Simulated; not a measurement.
# C3H7ClMgO: one molecule under many settings

Aim: run C3H7ClMgO under a spread of inputs, and see what each costs and gives.

Computed with an electronic-structure code, Gaussian basis. Level: the settings change from run to run.

### 1 The geometry

An earlier PBE0-D4 in a triple-zeta def2 set relaxation fixed the geometry.

SMILES `CC(C)[O][Mg][Cl]`, 13 atoms, charge 0, spin multiplicity 1.

Atoms are counted from 1 here; the program's logs count them from 0.

Bond lengths: C1–C2 1.520 Å, C1–H7 1.093 Å, C1–H8 1.094 Å, C1–H9 1.092 Å, C2–C3 1.520 Å, C2–O4 1.385 Å, C2–H10 1.103 Å, C3–H11 1.094 Å, C3–H12 1.093 Å, C3–H13 1.092 Å, O4–Mg5 1.752 Å, Mg5–Cl6 2.177 Å. Angles: C2–C1–H7 111.4°, C2–C1–H8 110.1°, C2–C1–H9 110.4°, H7–C1–H8 108.3°, H7–C1–H9 108.3°, H8–C1–H9 108.4°, C1–C2–C3 111.4°, C1–C2–O4 110.5°, C1–C2–H10 107.8°, C3–C2–O4 110.5°, C3–C2–H10 107.8°, O4–C2–H10 108.7°, C2–C3–H11 110.1°, C2–C3–H12 111.4°, C2–C3–H13 110.4°, H11–C3–H12 108.3°, H11–C3–H13 108.3°, H12–C3–H13 108.3° and more.

As a file:

```xyz
13
C3H7ClMgO
C    -0.6736   -0.5009    1.2935
C     0.4125    0.0604    0.3905
C     1.0644   -1.0347   -0.4375
O    -0.1018    1.0500   -0.4312
Mg   -0.8766    2.1652   -1.5376
Cl   -1.8172    3.5782   -2.9000
H    -0.2721   -1.2497    1.9814
H    -1.4562   -0.9729    0.6914
H    -1.1284    0.2980    1.8836
H     1.1899    0.5042    1.0342
H     0.3181   -1.5180   -1.0757
H     1.5175   -1.7993    0.1992
H     1.8439   -0.6150   -1.0773
```

### 2 B2PLYP/pcseg-2

This run has charge +1, multiplicity 2, atoms shaken by 0.08 Å, finite nuclei.

Contents of in.yaml:

```yaml
crystal:
  periodic: [false, false, false]
  atoms:
    - {symbol: C, position_ang: [-0.719362, -0.534372, 1.278088]}
    - {symbol: C, position_ang: [0.497919, -0.068418, 0.389187]}
    - {symbol: C, position_ang: [1.011516, -1.067699, -0.361417]}
    - {symbol: O, position_ang: [-0.266558, 1.077950, -0.417992]}
    - {symbol: Mg, position_ang: [-0.885997, 2.162521, -1.525206]}
    - {symbol: Cl, position_ang: [-1.790067, 3.550222, -2.831705]}
    - {symbol: H, position_ang: [-0.282037, -1.219652, 2.047665]}
    - {symbol: H, position_ang: [-1.512210, -0.981081, 0.659259]}
    - {symbol: H, position_ang: [-1.180093, 0.159085, 1.995176]}
    - {symbol: H, position_ang: [1.221427, 0.571539, 0.911846]}
    - {symbol: H, position_ang: [0.330695, -1.429899, -1.132165]}
    - {symbol: H, position_ang: [1.607440, -1.774979, 0.147660]}
    - {symbol: H, position_ang: [1.971479, -0.519597, -1.152427]}
basis:
  gaussian: {orbitals: pcseg-2, nuclear_model: gaussian}
total_charge: 1
magnetization: {spin_polarized: true, initial_magnetization: 1}
hamiltonian: {xc: {name: B2PLYP}}
output: {forces: true}
```

Started as:

```sh
> dft run in.yaml --threads 4 --pin off --events-out ev --progress --plain --max-ram 11315MiB
```

Output, shortened:

```text
Functional definition: B2PLYP
  name "B2PLYP"
  cite "Grimme, J. Chem. Phys. 124, 034108 (2006) doi:10.1063/1.2148954"
  cite "Becke, Phys. Rev. A 38, 3098 (1988) doi:10.1103/PhysRevA.38.3098"
  cite "Lee, Yang & Parr, Phys. Rev. B 37, 785 (1988) doi:10.1103/PhysRevB.37.785"
[...]
1651 factors; integrals over basis functions are off by at most 6.8e-4 eV
[...]
mean field -23214.21726637 eV, -853.1067493773 hartree, gradient 4.9e-6 eV, S^2 0.757345; 4 other end points of the search recorded, 0 dependent functions left out
10 core orbitals not correlated: weight in the atoms' cores, before any rotation towards them, 1.000 or more for the frozen orbitals, at most 0.000 for the correlated occupied ones
reference -23214.21747256 eV, -853.1067569550 hartree; 21, 20 occupied and 240, 241 virtual orbitals, 1651 factors
second order -30.54085169 eV of doubles, -0.00000000 eV of singles
[...]
Total energy: -23222.46350252 eV, -853.4097929665 hartree
Atom 0 at    -0.719362    -0.534372     1.278088 Å, force    -0.243466     0.083580     1.231168 eV/Å
Atom 1 at     0.497919    -0.068418     0.389187 Å, force    -3.537978     6.024534     2.853536 eV/Å
Atom 2 at     1.011516    -1.067699    -0.361417 Å, force     4.680019    -0.501329    -7.563131 eV/Å
Atom 3 at    -0.266558     1.077950    -0.417992 Å, force     3.530213    -5.901420     4.732596 eV/Å
Atom 4 at    -0.885997     2.162521    -1.525206 Å, force    -2.022876     3.326007    -3.272197 eV/Å
Atom 5 at    -1.790067     3.550222    -2.831705 Å, force    -0.193128     0.325484    -0.326624 eV/Å
Atom 6 at    -0.282037    -1.219652     2.047665 Å, force    -0.068650    -0.141258    -1.110648 eV/Å
Atom 7 at    -1.512210    -0.981081     0.659259 Å, force     0.616155    -0.108607     0.368085 eV/Å
Atom 8 at    -1.180093     0.159085     1.995176 Å, force     0.218500     0.560264    -0.821955 eV/Å
Atom 9 at     1.221427     0.571539     0.911846 Å, force    -0.412376    -0.407309     0.367495 eV/Å
Atom 10 at     0.330695    -1.429899    -1.132165 Å, force     0.047581    -0.684938     0.502170 eV/Å
Atom 11 at     1.607440    -1.774979     0.147660 Å, force     0.094050    -0.968376     0.707869 eV/Å
Atom 12 at     1.971479    -0.519597    -1.152427 Å, force    -2.708044    -1.606632     2.331635 eV/Å
Dipole moment:     0.729352    -1.119326     1.030586 e Å
```

Wall time 70 s (4 threads of Arm Neoverse V1, shared host); peak memory 1.4 GiB.

Largest force 8.908 eV/Å, ⟨S²⟩ 0.757.

### 3 wB97M-V/aug-pcseg-2

Options: a grid of angular degree 11, the search for lower states set to off.

Contents of in.yaml:

```yaml
crystal:
  periodic: [false, false, false]
  atoms:
    - {symbol: C, position_ang: [-0.673590, -0.500871, 1.293550]}
    - {symbol: C, position_ang: [0.412487, 0.060431, 0.390524]}
    - {symbol: C, position_ang: [1.064411, -1.034741, -0.437503]}
    - {symbol: O, position_ang: [-0.101767, 1.049991, -0.431165]}
    - {symbol: Mg, position_ang: [-0.876619, 2.165212, -1.537551]}
    - {symbol: Cl, position_ang: [-1.817177, 3.578246, -2.899987]}
    - {symbol: H, position_ang: [-0.272095, -1.249721, 1.981421]}
    - {symbol: H, position_ang: [-1.456201, -0.972879, 0.691402]}
    - {symbol: H, position_ang: [-1.128437, 0.298009, 1.883570]}
    - {symbol: H, position_ang: [1.189889, 0.504226, 1.034229]}
    - {symbol: H, position_ang: [0.318122, -1.517992, -1.075736]}
    - {symbol: H, position_ang: [1.517454, -1.799260, 0.199213]}
    - {symbol: H, position_ang: [1.843922, -0.614953, -1.077266]}
basis:
  gaussian: {orbitals: aug-pcseg-2, final_grid: {core_spheres: 5, valence_spheres: 4, degree: 11}}
hamiltonian: {xc: {name: wB97M-V}}
scf: {lower_state_search: off}
```

Same command.

Output, shortened:

```text
Functional definition: wB97M-V
  name "wB97M-V"
  cite "Mardirossian & Head-Gordon, J. Chem. Phys. 144, 214110 (2016) doi:10.1063/1.4952647"
  cite "Becke, J. Chem. Phys. 107, 8554 (1997) doi:10.1063/1.475007"
  cite "Vydrov & Van Voorhis, J. Chem. Phys. 133, 244103 (2010) doi:10.1063/1.3521275"
  # Of w^i u^j: cxij and so on, Table III.
[...]
  gx(w, u) = 1 - cx + cx01*u + cx10*w
  gss(w, u) = css00 + css04*u^4 + css10*w + css20*w^2 + css43*w^4*u^3
  gos(w, u) = cos00 + cos10*w + (cos20 + cos21*u)*w^2 + (cos60 + cos61*u)*w^6
[...]
      + integral(e_c_pw_mod_opposite_spin*gos(b97_w_opposite, b97_u_opposite)) + vv10(b, c)
[...]
1832 factors; their error is unknown
797 factors; integrals over basis functions are off by at most 2.5e-5 eV
[...]
mean field -23242.00241137 eV, -854.1278346227 hartree, gradient 4.9e-6 eV, S^2 0.000000; 0 other end points of the search recorded, 0 dependent functions left out
reference -23242.00252174 eV, -854.1278386789 hartree; 31, 31 occupied and 392, 392 virtual orbitals, 1832 factors
Total energy: -23242.00252174 eV, -854.1278386789 hartree
Checks for a lower state left out: stability, starts, cluster_reference, orbital_swaps, neighbouring_geometries, increment
```

It took 12 s on 4 threads of Arm Neoverse V1, shared host; peak memory 1.9 GiB.

### 4 HSE06/def2-TZVP

Set apart from the defaults: multiplicity 3, restricted open-shell orbitals, high accuracy.

in.yaml: that of step 3 with these lines changed.

```diff
@@ -17,4 +17,6 @@
 basis:
-  gaussian: {orbitals: aug-pcseg-2, final_grid: {core_spheres: 5, valence_spheres: 4, degree: 11}}
-hamiltonian: {xc: {name: wB97M-V}}
-scf: {lower_state_search: off}
+  gaussian: {orbitals: def2-TZVP}
+magnetization: {spin_polarized: false, initial_magnetization: 2}
+hamiltonian: {xc: {name: HSE06}}
+accuracy: high
+output: {forces: true}
```

Launched as before.

Output, shortened:

```text
Functional definition: HSE06
  name "HSE06"
  cite "Heyd, Scuseria & Ernzerhof, J. Chem. Phys. 118, 8207 (2003) doi:10.1063/1.1564060"
  cite "Krukau, Vydrov, Izmaylov & Scuseria, J. Chem. Phys. 125, 224106 (2006) doi:10.1063/1.2404663"
  cite "Heyd & Scuseria, J. Chem. Phys. 120, 7274 (2004) doi:10.1063/1.1668634"
  cite "Ernzerhof & Perdew, J. Chem. Phys. 109, 3313 (1998) doi:10.1063/1.476928"
  cite "Perdew, Burke & Ernzerhof, Phys. Rev. Lett. 77, 3865 (1996) doi:10.1103/PhysRevLett.77.3865"
  parent pbe
[...]
  # The whole range is PBE's own exchange, as in plane waves. The composition of these papers is wPBEh.
[...]
4266 factors; integrals over basis functions are off by at most 1.5e-7 eV
142 factors; integrals over basis functions are off by at most 2.5e-9 eV
[...]
Atom 3 at    -0.101767     1.049991    -0.431165 Å, force     2.201436    -2.649809     2.985996 eV/Å
Atom 4 at    -0.876619     2.165212    -1.537551 Å, force    -1.124391     1.622090    -1.605114 eV/Å
Atom 5 at    -1.817177     3.578246    -2.899987 Å, force    -0.490851     0.766901    -0.720635 eV/Å
Atom 6 at    -0.272095    -1.249721     1.981421 Å, force     0.105690     0.039479    -0.071707 eV/Å
Atom 7 at    -1.456201    -0.972879     0.691402 Å, force     0.111653     0.070586     0.011440 eV/Å
Atom 8 at    -1.128437     0.298009     1.883570 Å, force    -0.040546    -0.059604    -0.005308 eV/Å
Atom 9 at     1.189889     0.504226     1.034229 Å, force     0.093585     0.460866    -0.055128 eV/Å
Atom 10 at     0.318122    -1.517992    -1.075736 Å, force     0.035064     0.094482     0.087486 eV/Å
Atom 11 at     1.517454    -1.799260     0.199213 Å, force    -0.053665     0.090448     0.087217 eV/Å
Atom 12 at     1.843922    -0.614953    -1.077266 Å, force    -0.022964    -0.065077    -0.021949 eV/Å
Dipole moment:     0.701233    -1.150741     1.048106 e Å
```

It took 2.4 min on 4 threads of Arm Neoverse V1, shared host; peak memory 2 GiB.

Largest force 4.559 eV/Å, dipole 8.20 D.

### 5 rPW86-PBE/pcseg-2

Options: atoms shaken by 0.03 Å, finite nuclei.

Contents of in.yaml:

```yaml
crystal:
  periodic: [false, false, false]
  atoms:
    - {symbol: C, position_ang: [-0.638516, -0.470789, 1.312755]}
    - {symbol: C, position_ang: [0.449790, 0.075206, 0.389319]}
    - {symbol: C, position_ang: [1.044725, -1.086437, -0.452258]}
    - {symbol: O, position_ang: [-0.110609, 1.018262, -0.467904]}
    - {symbol: Mg, position_ang: [-0.825079, 2.178377, -1.504871]}
    - {symbol: Cl, position_ang: [-1.795499, 3.593947, -2.847058]}
    - {symbol: H, position_ang: [-0.271922, -1.202102, 1.965457]}
    - {symbol: H, position_ang: [-1.509726, -0.967879, 0.691974]}
    - {symbol: H, position_ang: [-1.142648, 0.291836, 1.916114]}
    - {symbol: H, position_ang: [1.165051, 0.508738, 1.030098]}
    - {symbol: H, position_ang: [0.397988, -1.483186, -1.063410]}
    - {symbol: H, position_ang: [1.472975, -1.802089, 0.189400]}
    - {symbol: H, position_ang: [1.823366, -0.609172, -1.130192]}
basis:
  gaussian: {orbitals: pcseg-2, nuclear_model: gaussian}
hamiltonian: {xc: {name: rPW86-PBE}}
output: {forces: true}
```

Same command.

Output, shortened:

```text
Functional definition: rPW86-PBE
  name "rPW86-PBE"
  cite "Murray, Lee & Langreth, J. Chem. Theory Comput. 5, 2754 (2009) doi:10.1021/ct900365q"
  cite "Perdew, Burke & Ernzerhof, Phys. Rev. Lett. 77, 3865 (1996) doi:10.1103/PhysRevLett.77.3865"
  parent pbe
[...]
1485 factors; their error is unknown
[...]
mean field -23273.15998825 eV, -855.2728544537 hartree, gradient 2.7e-5 eV, S^2 0.000000; 0 other end points of the search recorded, 0 dependent functions left out
[...]
reference -23273.16013828 eV, -855.2728599673 hartree; 31, 31 occupied and 240, 240 virtual orbitals, 1485 factors
Total energy: -23273.16013828 eV, -855.2728599673 hartree
Atom 0 at    -0.638516    -0.470789     1.312755 Å, force    -2.546852     0.017491    -1.741716 eV/Å
Atom 1 at     0.449790     0.075206     0.389319 Å, force    -1.874516    -1.581300    -0.920238 eV/Å
[...]
Atom 3 at    -0.110609     1.018262    -0.467904 Å, force     0.676384    -0.299119     0.612590 eV/Å
Atom 4 at    -0.825079     2.178377    -1.504871 Å, force    -0.553325     0.859751    -0.781166 eV/Å
Atom 5 at    -1.795499     3.593947    -2.847058 Å, force    -0.107433     0.184986    -0.163530 eV/Å
Atom 6 at    -0.271922    -1.202102     1.965457 Å, force     0.671360    -1.287661     1.120410 eV/Å
Atom 7 at    -1.509726    -0.967879     0.691974 Å, force     1.546849     0.758540     0.892426 eV/Å
Atom 8 at    -1.142648     0.291836     1.916114 Å, force     0.218875     0.239253    -0.040465 eV/Å
Atom 9 at     1.165051     0.508738     1.030098 Å, force     1.448633     0.747653     0.653313 eV/Å
Atom 10 at     0.397988    -1.483186    -1.063410 Å, force    -3.961465    -2.247546    -3.087762 eV/Å
Atom 11 at     1.472975    -1.802089     0.189400 Å, force     0.808306    -1.121215     0.695113 eV/Å
Atom 12 at     1.823366    -0.609172    -1.130192 Å, force    -0.397142    -0.681988     0.797159 eV/Å
Dipole moment:     0.222847    -0.241729     0.288210 e Å
```

Run time: 7.5 s. Hardware: 4 threads of Arm Neoverse V1, shared host; peak memory 0.44 GiB.

Largest force 6.315 eV/Å, dipole 2.10 D.

(Part 1 of 2 ends here.)
